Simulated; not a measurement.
# EuPd2As2 (Cm): the equilibrium volume

At what volume is EuPd2As2 (Cm) free of pressure?

Computed with an electronic-structure code (DFT PBE, scalar-relativistic, plane waves, PAW, unless a step's input says otherwise).

3 further runs of the same task are left out: 1 that didn't finish, 2 set aside as unsound or not needed.

**1. Starting point**

Symmetry: Cm, No. 8, monoclinic system. The conventional cell has a = 11.098 Å, b = 4.414 Å, c = 4.461 Å, α = 90.00°, β = 111.66°, γ = 90.00°. As (site symmetry m) is surrounded by 4 Pd at 2.56 to 2.60 Å and 1 As at 2.57 Å and 4 Eu at 3.37 to 3.40 Å. As (site symmetry m) is surrounded by 4 Pd at 2.54 to 2.59 Å and 1 As at 2.57 Å and 4 Eu at 3.34 to 3.46 Å. Eu (site symmetry m) is surrounded by 8 Pd at 3.34 to 3.51 Å and 8 As at 3.34 to 3.46 Å. Pd (site symmetry m) has 4 As at 2.54 to 2.59 Å in its first shell of neighbours. Pd (site symmetry m) is surrounded by 4 As at 2.56 to 2.60 Å.

Cell or atoms stand a little off a more symmetric structure (I4/mmm at a tolerance of 0.3 Å), so results at this geometry aren't those of that ideal crystal.

Structure file:

```
CELL_PARAMETERS angstrom
5.54893 -2.20711 0.00000
5.54893 2.20711 0.00000
-1.64636 0.00000 4.14645
ATOMIC_POSITIONS crystal
As 0.62279 0.62279 0.62726
As 0.37345 0.37345 0.37300
Eu 0.00027 0.00027 0.00880
Pd 0.25040 0.25040 0.75428
Pd 0.74816 0.74816 0.24765
```

Starting moments: Eu 7.00 μB.

**2. At the starting volume (PBE, 4×4×4 mesh)**

input.yaml

```yaml
crystal:
  lattice:
    - [5.54892663, -2.2071136, 0.0]
    - [5.54892663, 2.2071136, 0.0]
    - [-1.64635572, 0.0, 4.14644648]
  atoms:
    - { symbol: As, position: [0.622789, 0.622789, 0.627259] }
    - { symbol: As, position: [0.373453, 0.373453, 0.372996] }
    - { symbol: Eu, position: [0.000273, 0.000273, 0.008803], spin: 7.0 }
    - { symbol: Pd, position: [0.250399, 0.250399, 0.754283] }
    - { symbol: Pd, position: [0.748162, 0.748162, 0.247648] }
basis:
  ecutwfc: 420
kpoints:
  mp_grid: { grid: [4, 4, 4] }
hamiltonian:
  xc: pbe
scf:
  occupations: { method: gaussian, width: 0.1 }
  lower_state_search: "off"
output:
  forces: true
  stress: true
  eigenvalues: true
  populations: true
  hubbard: { sites: [{ species: Eu, l: f }] }
magnetization:
  spin_polarized: true
```

Command:

```
dft run input.yaml --threads 8 --pin off --max-ram 14336MiB --backend cpu --events-out ev --progress --plain --runs-dir out
```

What it wrote:

```text
Warning: RAYON_NUM_THREADS=8 ignored (pool sized by the plan → 8); use --threads N
Eu: projections on atomic orbitals take those of the free atom [Kr 4d10] 4f7 5s2 5p6 5d0 6s2, of charge +0.00 (hamiltonian.pseudopotentials.projection_atoms); the dataset's partial waves leave at most 1.0e-3 of an orbital's norm unspanned inside its sphere
Engine: dft, aarch64-unknown-linux-gnu
Pseudopotentials: kind: paw
Pseudopotential: As, paw, valence charge 15, recommended cutoff 420 eV (normal), As.paw
Pseudopotential: Eu, paw, valence charge 17, recommended cutoff 420 eV (normal), Eu.paw
Pseudopotential: Pd, paw, valence charge 18, recommended cutoff 420 eV (normal), Pd.paw
Functional definition: PBE
  parameter kappa = 0.804
  parameter beta = 0.06672455060314922
  exchange = pbe_x(kappa = kappa, mu = beta*pi^2/3)
  correlation = pbe_c(beta = beta)
Crystal: 5 atoms, lattice volume = 101.564 Å³
Basis set: ecut = 420 eV, 2003 PW (Γ), exchange–correlation on 80×80×60 points (8 copies of the dense FFT grid, shifted against one another)
Bands: 54, of which v1, the nominal top of the filled ones, is band 42 counted from 1 (41 counted from 0)
Symmetry: 2 space group operations
Space group: Cm (ITA 8), of the structure as read, at distance tolerance 4.7e-5 Å
Magnetic group: BNS 8.32 (UNI 39), of the structure as read, at distance tolerance 4.7e-5 Å
k-points: 24 of 64 (time reversal used)
Non-local potential: As, projectors of the file, l = 0: 2, l = 1: 2, l = 2: 3, l = 3: 1
Non-local potential: Eu, projectors of the file, l = 0: 3, l = 1: 2, l = 2: 2, l = 3: 3
Non-local potential: Pd, projectors of the file, l = 0: 2, l = 1: 2, l = 2: 2, l = 3: 1
PAW form: soft (Blöchl's): semilocal exchange-correlation on the pseudo side does not see the compensation charge
PAW one-centre angular grid: As, 590 points (default); XC on 64 Gauss nodes
PAW one-centre angular grid: Eu, 590 points (default); XC on 64 Gauss nodes
PAW one-centre angular grid: Pd, 590 points (default); XC on 64 Gauss nodes
Initial density: superposition of atomic densities (chi_scale 0.1, normalization cell)
Starting moments: Σ|m| = 7 μB on 1 of 5 sites
Initial wavefunctions: pseudopotential atomic-orbital guess
Functional: x = pbe(κ = 0.804, μ = 0.2195149727645171), c = pbe(β = 0.06672455060314922)
SCF iter   1: F=—  HF=-32435.602770 eV  |F-HF|=—  |Δ(HF+E_count)|=         —  Δρ=2.64e-1 (↑2.44e-1 ↓2.64e-1)  dr2=3.56e2  dr2_m=3.45e0  M=3.380 μB ∫|m|=3.809 μB  β_m=0.30  ethr=3.10e-3  ⟨swp⟩=5.8  Hψ=8428  notcnv=0
preconditioner: auto → Kerker (q_TF=auto, 2.638 Å⁻¹)  [metal: Δε(μ)=0.002 eV  Ē_g=8.129 eV  σ=0.100 eV  W_gap=0.01  n_scr=32 (ndim 8)  ℏωp=24.7 eV  f_vac=0.000  D(μ)=32.82/eV (n_scr^D=782)]
spin=Collinear: Kerker preconditioning applied to the charge; magnetization (m = ρ↑ − ρ↓) channel mixes plain (no charge-response kernel on spin).
SCF iter   2: F=—  HF=-32488.565491 eV  |F-HF|=—  |Δ(HF+E_count)|=    5.30e1  Δρ=4.86e-1 (↑4.86e-1 ↓2.18e-1)  dr2=5.27e2  dr2_m=1.91e1  M=1.082 μB ∫|m|=1.095 μB  β_m=0.30  ethr=3.10e-3  ⟨swp⟩=6.3  Hψ=7648  notcnv=0  defer=174
SCF iter   3: F=—  HF=-32427.854241 eV  |F-HF|=—  |Δ(HF+E_count)|=    6.07e1  Δρ=2.09e-1 (↑6.72e-2 ↓2.09e-1)  dr2=7.52e1  dr2_m=6.36e0  M=4.353 μB ∫|m|=4.527 μB  β_m=1.00  ethr=3.10e-3  ⟨swp⟩=4.4  Hψ=5945  notcnv=0  defer=182
SCF iter   4: F=—  HF=-32434.560513 eV  |F-HF|=—  |Δ(HF+E_count)|=    6.71e0  Δρ=4.26e-1 (↑2.11e-1 ↓4.26e-1)  dr2=4.71e2  dr2_m=1.16e1  M=1.373 μB ∫|m|=1.448 μB  β_m=0.30  ethr=3.10e-3  ⟨swp⟩=4.3  Hψ=6350  notcnv=0  defer=206
SCF iter   5: F=—  HF=-32428.186481 eV  |F-HF|=—  |Δ(HF+E_count)|=    6.37e0  Δρ=1.90e-1 (↑1.08e-1 ↓1.90e-1)  dr2=9.95e1  dr2_m=1.70e0  M=3.687 μB ∫|m|=3.936 μB  β_m=1.00  ethr=3.10e-3  ⟨swp⟩=4.1  Hψ=5905  notcnv=0  defer=194
SCF iter   6: F=—  HF=-32426.847649 eV  |F-HF|=—  |Δ(HF+E_count)|=    1.34e0  Δρ=2.02e-1 (↑2.02e-1 ↓2.82e-2)  dr2=5.26e1  dr2_m=7.85e0  M=5.342 μB ∫|m|=5.477 μB  β_m=1.00  ethr=3.10e-3  ⟨swp⟩=4.0  Hψ=5963  notcnv=0  defer=206
SCF iter   7: F=—  HF=-32426.795788 eV  |F-HF|=—  |Δ(HF+E_count)|=   5.19e-2  Δρ=1.56e-1 (↑1.56e-1 ↓1.03e-1)  dr2=3.06e0  dr2_m=1.56e1  M=6.984 μB ∫|m|=7.058 μB  β_m=1.00  ethr=3.10e-3  ⟨swp⟩=3.3  Hψ=4569  notcnv=0  defer=114
SCF iter   8: F=—  HF=-32423.113496 eV  |F-HF|=—  |Δ(HF+E_count)|=    3.68e0  Δρ=1.92e-2 (↑1.92e-2 ↓1.01e-2)  dr2=6.56e-1  dr2_m=3.39e-2  M=6.631 μB ∫|m|=6.696 μB  β_m=0.30  ethr=3.10e-3  ⟨swp⟩=3.1  Hψ=5392  notcnv=0  defer=144
SCF iter   9: F=—  HF=-32425.788451 eV  |F-HF|=—  |Δ(HF+E_count)|=    2.67e0  Δρ=3.23e-2 (↑3.23e-2 ↓6.35e-3)  dr2=9.02e-1  dr2_m=3.11e-1  M=6.984 μB ∫|m|=7.106 μB  β_m=1.00  ethr=7.90e-4  ⟨swp⟩=2.6  Hψ=4292  notcnv=0  defer=143
SCF iter  10: F=—  HF=-32427.056712 eV  |F-HF|=—  |Δ(HF+E_count)|=    1.27e0  Δρ=9.22e-3 (↑9.22e-3 ↓3.36e-3)  dr2=7.16e-2  dr2_m=2.78e-2  M=6.758 μB ∫|m|=6.862 μB  β_m=0.30  ethr=7.90e-4  ⟨swp⟩=3.4  Hψ=5124  notcnv=0  defer=150
SCF iter  11: F=—  HF=-32427.752993 eV  |F-HF|=—  |Δ(HF+E_count)|=   6.96e-1  Δρ=1.67e-2 (↑1.67e-2 ↓3.45e-3)  dr2=4.40e-1  dr2_m=4.93e-2  M=6.949 μB ∫|m|=7.084 μB  β_m=1.00  ethr=8.62e-5  ⟨swp⟩=2.5  Hψ=4552  notcnv=0  defer=162
SCF iter  12: F=—  HF=-32428.174345 eV  |F-HF|=—  |Δ(HF+E_count)|=   4.21e-1  Δρ=5.17e-3 (↑5.17e-3 ↓2.37e-3)  dr2=6.56e-2  dr2_m=3.88e-3  M=6.844 μB ∫|m|=7.001 μB  β_m=1.00  ethr=8.62e-5  ⟨swp⟩=2.6  Hψ=4789  notcnv=0  defer=165
SCF iter  13: F=—  HF=-32428.354969 eV  |F-HF|=—  |Δ(HF+E_count)|=   1.81e-1  Δρ=1.10e-3 (↑1.01e-3 ↓1.10e-3)  dr2=1.35e-3  dr2_m=7.92e-4  M=6.792 μB ∫|m|=6.940 μB  β_m=0.30  ethr=7.90e-5  ⟨swp⟩=2.5  Hψ=4150  notcnv=0  defer=173
Mixer restart at iter 13: flushing history
spin-set hold released at iteration 13 (site moments contracting): the magnetisation degrees of freedom join the quasi-Newton model from the next iteration; the mixer history was flushed
SCF iter  14: F=—  HF=-32428.423259 eV  |F-HF|=—  |Δ(HF+E_count)|=   6.83e-2  Δρ=2.41e-3 (↑2.41e-3 ↓9.77e-4)  dr2=2.23e-3  dr2_m=2.45e-3  M=6.781 μB ∫|m|=6.922 μB  β_m=0.56  ethr=1.62e-6  ⟨swp⟩=2.3  Hψ=4570  notcnv=0  defer=177
SCF iter  15: F=—  HF=-32428.504162 eV  |F-HF|=—  |Δ(HF+E_count)|=   8.09e-2  Δρ=1.24e-2 (↑1.24e-2 ↓1.32e-3)  dr2=1.82e-1  dr2_m=3.39e-2  M=6.896 μB ∫|m|=7.041 μB  β_m=0.35  ethr=1.62e-6  ⟨swp⟩=3.0  Hψ=5703  notcnv=0  defer=182  recentre
SCF iter  16: F=—  HF=-32428.491198 eV  |F-HF|=—  |Δ(HF+E_count)|=   1.30e-2  Δρ=1.01e-3 (↑1.01e-3 ↓4.94e-4)  dr2=3.59e-4  dr2_m=5.05e-4  M=6.786 μB ∫|m|=6.926 μB  β_m=0.64  ethr=1.62e-6  ⟨swp⟩=3.2  Hψ=4947  notcnv=0  defer=184
SCF iter  17: F=—  HF=-32428.491744 eV  |F-HF|=—  |Δ(HF+E_count)|=   5.46e-4  Δρ=6.66e-4 (↑6.66e-4 ↓2.03e-4)  dr2=2.63e-4  dr2_m=1.66e-4  M=6.786 μB ∫|m|=6.927 μB  β_m=0.82  ethr=4.33e-7  ⟨swp⟩=2.0  Hψ=3146  notcnv=0  defer=184
SCF iter  18: F=—  HF=-32428.491755 eV  |F-HF|=—  |Δ(HF+E_count)|=   1.14e-5  Δρ=1.30e-4 (↑1.30e-4 ↓3.35e-5)  dr2=2.28e-5  dr2_m=3.60e-6  M=6.790 μB ∫|m|=6.933 μB  β_m=0.70  ethr=3.16e-7  ⟨swp⟩=2.0  Hψ=2912  notcnv=0  defer=184
SCF iter  19: F=—  HF=-32428.491751 eV  |F-HF|=—  |Δ(HF+E_count)|=   4.37e-6  Δρ=5.68e-5 (↑5.68e-5 ↓1.61e-5)  dr2=5.44e-6  dr2_m=7.02e-7  M=6.789 μB ∫|m|=6.932 μB  β_m=0.85  ethr=2.75e-8  ⟨swp⟩=1.2  Hψ=2535  notcnv=0  defer=184
SCF iter  20: F=—  HF=-32428.491751 eV  |F-HF|=—  |Δ(HF+E_count)|=   4.33e-7  Δρ=5.05e-5 (↑5.05e-5 ↓5.38e-6)  dr2=3.27e-6  dr2_m=5.33e-7  M=6.788 μB ∫|m|=6.931 μB  β_m=0.91  ethr=6.55e-9  ⟨swp⟩=2.1  Hψ=3474  notcnv=0  defer=184
SCF iter  21: F=—  HF=-32428.491751 eV  |F-HF|=—  |Δ(HF+E_count)|=   3.11e-8  Δρ=4.76e-5 (↑4.76e-5 ↓3.65e-6)  dr2=2.72e-6  dr2_m=5.00e-7  M=6.788 μB ∫|m|=6.931 μB  β_m=0.71  ethr=3.93e-9  ⟨swp⟩=1.0  Hψ=2409  notcnv=0  defer=184
SCF iter  22: F=-32428.491751 eV  HF=-32428.491751 eV  |F-HF|=5.59e-8  |Δ(HF+E_count)|=   1.86e-7  Δρ=4.21e-6 (↑4.21e-6 ↓2.24e-6)  dr2=5.15e-8  dr2_m=4.07e-9  M=6.789 μB ∫|m|=6.931 μB  ethr=1.20e-10  ⟨swp⟩=11.4  Hψ=12656  notcnv=0
SCF 1 converged in 22 iterations: F = -32428.491751 eV  dr2 = 5.15e-8
SCF converged after 22 iterations
Magnetization: 6.7886 μB (44.8943 up, 38.1057 down)
Absolute magnetization: 6.9305 μB (∫|ρ↑−ρ↓|, with the PAW one-centre terms)
Spin contamination: 0.0749 ħ² per cell (⟨S²⟩ above its minimum at these occupations)
Per-site moments (μB) at R_I (Å): [(-0.014040212636191776, 1.0551651870879424), (-0.01344694047166165, 1.049489355973723), (6.729272926252425, 1.3782699799264402), (-0.01596183846420098, 1.049489355973723), (-0.015939149490767777, 1.0551651870879424)]
Free energy (F): -32428.491751 eV
Harris-Foulkes:  -32428.491751 eV  (|F-HF|=5.59e-8)
Internal energy: -32428.472521 eV  (E = F + TS)
E sigma→0 (E₀):  -32428.482136 eV
Entropy (-TS):   -0.019230 eV (-3.846 meV/atom)
Fermi energy:    14.273574 eV
--- Per-component energies (eV) ---
  E_band       = -794.853123
  E_kinetic    = 1588.609462
  E_local      = -9576.385714  (includes V_loc(G=0)·N_el)
  E_nonlocal   = -436.064519
  E_hartree    = 4417.357373
  E_xc         = -675.096736
  E_vxc        = -787.518507  (∫ρ·V_xc dr)
  E_paw        = -17559.335006  (= ΣΔE_a)
  E_vpaw       = -418.204053  (= ΣTr[D̂ρ^β])
  E_aug_tail   = 0.000421  (compensation charges beyond the density's cutoff)
  E_ewald      = -10187.557801
  E_smearing   = -0.019230  (= −TS)
  E_closure    = -0.000000  (closes the sum)
  Σ components = -32428.491751   (vs F -32428.491751, Δ=0.00e0)
--- Forces (eV/Å), atoms counted from 1 ---
  atom   1  As    -0.00982086    -0.00000000     0.06051538
  atom   2  As     0.07287124     0.00000000     0.00665692
  atom   3  Eu    -0.00705497     0.00000000    -0.07794070
  atom   4  Pd    -0.04056605     0.00000000     0.03950276
  atom   5  Pd    -0.01542706    -0.00000000    -0.02872823
  max |Σ_I F_I| component: 6.13e-6 eV/Å
--- Stress (GPa, compression-positive) ---
       -1.029447       0.000000      -0.625498
        0.000000      -1.818407       0.000000
       -0.625499       0.000000      -3.611644
  P = ⅓ Tr σ = -2.1532 GPa (-21.532 kbar)
--- Band table (eV; the first three rows and the last of 48) ---
  k-point 0 ↑: bands = ["-70.0846", "-70.0785", "-35.8595", "-35.8569", "-35.8545", "-35.8472", "-35.8060", "-35.8059", "-26.9469", "-21.6808", "-21.6358", "-21.6348", "-21.6081", "-21.6072", "-21.6042", "-21.5638", "-21.5589", "-21.5498", "-21.5454", "-5.6732", "-5.6698", "-5.6654", "1.6343", "4.0721", "8.2074", "9.6524", "9.6711", "10.3664", "10.8384", "11.0677", "11.0828", "11.8683", "11.9699", "12.2301", "12.7615", "12.8368", "13.0525", "13.8431", "13.8457", "14.0045", "14.0542", "14.0653", "14.0654", "14.0845", "14.5161", "15.1193", "15.1505", "15.8208", "17.4253", "17.9737", "18.1506", "18.3247", "19.4889", "19.5448"]
  k-point 1 ↑: bands = ["-70.0838", "-70.0792", "-35.8581", "-35.8535", "-35.8481", "-35.8454", "-35.8131", "-35.8124", "-26.9459", "-21.6808", "-21.6362", "-21.6348", "-21.6086", "-21.6072", "-21.6042", "-21.5636", "-21.5589", "-21.5496", "-21.5454", "-5.7154", "-5.6704", "-5.6604", "1.9214", "3.9649", "8.6362", "9.3679", "9.6561", "10.3983", "10.6621", "10.7419", "11.3434", "11.6679", "11.8529", "11.9149", "12.0896", "12.2824", "13.6937", "13.7619", "13.9445", "14.0124", "14.0470", "14.0621", "14.0764", "14.1289", "14.1866", "14.8983", "15.9604", "16.8452", "17.1814", "18.0577", "18.3178", "18.8438", "18.9795", "19.7827"]
  k-point 2 ↑: bands = ["-70.0826", "-70.0804", "-35.8560", "-35.8534", "-35.8370", "-35.8352", "-35.8260", "-35.8235", "-26.9450", "-21.6808", "-21.6367", "-21.6348", "-21.6090", "-21.6072", "-21.6043", "-21.5635", "-21.5588", "-21.5494", "-21.5454", "-5.7591", "-5.6681", "-5.6553", "2.2594", "3.8166", "9.0127", "9.3015", "9.7844", "10.2691", "10.3279", "10.7542", "11.2894", "11.3876", "11.4025", "11.4313", "11.7669", "12.5201", "13.7134", "13.9113", "13.9732", "14.0047", "14.0522", "14.0703", "14.0710", "14.1221", "14.9206", "15.0822", "15.7633", "16.5215", "17.1973", "17.4701", "18.0451", "18.9944", "19.6739", "20.2189"]
  k-point 23 ↓: bands = ["-70.0955", "-70.0934", "-35.8697", "-35.8671", "-35.8504", "-35.8478", "-35.8386", "-35.8369", "-23.9111", "-21.6828", "-21.6391", "-21.6373", "-21.6114", "-21.6096", "-21.6062", "-21.5676", "-21.5627", "-21.5537", "-21.5495", "-3.5615", "-3.4310", "-3.3962", "2.3399", "3.7678", "9.1280", "9.2819", "9.7691", "10.2970", "10.3955", "10.7577", "11.3084", "11.3940", "11.4070", "11.4782", "11.7339", "12.4509", "13.7864", "14.9168", "15.5901", "15.7201", "16.9847", "17.3383", "17.9977", "18.6246", "18.6569", "18.6724", "18.6870", "18.7205", "18.7229", "18.8550", "18.9424", "19.2595", "20.3771", "20.4904"]
--- Löwdin populations: 5 sites ---
  site symbol       q [e]    m [muB]
     0     As     15.4289    -0.0299
     1     As     15.4325    -0.0291
     2     Eu     17.1295     6.8646
     3     Pd     17.2976    -0.0114
     4     Pd     17.2973    -0.0114
  spilling = 0.004989 (of n_electrons = 83.000000)
--- Occupation matrices: 1 shell (Löwdin-built; ε = 2.00e-2, provisional) ---
  Eu2 f_4F: site group Cs (m)
  Eu2 f_4F up     Tr n = 6.7663  λ = 0.913 0.956 0.959 0.974 0.980 0.992 0.993  [x(x2-3y2) 0.51 A'(1.00) | 6× yz2 0.17 A'(0.50)]
  Eu2 f_4F dn     Tr n = 0.0307  λ = 0.003 0.003 0.004 0.005 0.005 0.005 0.006  [7× z3 0.14 A'(0.57)]
  Tr n, λ and their labels are of the run-group-symmetrised matrices; stabiliser: 2 of 4 elements of G0×{1,Θ} (closed), max defect 2.3e-15 at τ = 4.2e-3
```

Run time: 11 s. Hardware: 8 threads of Arm Neoverse V1, shared host; peak memory 0.67 GiB.

In short: volume 20.313 Å³/atom, pressure -2.15 GPa, a metal on this mesh, spin moments in the atoms' spheres Eu 6.73 μB.

[end of part 1 of 2]
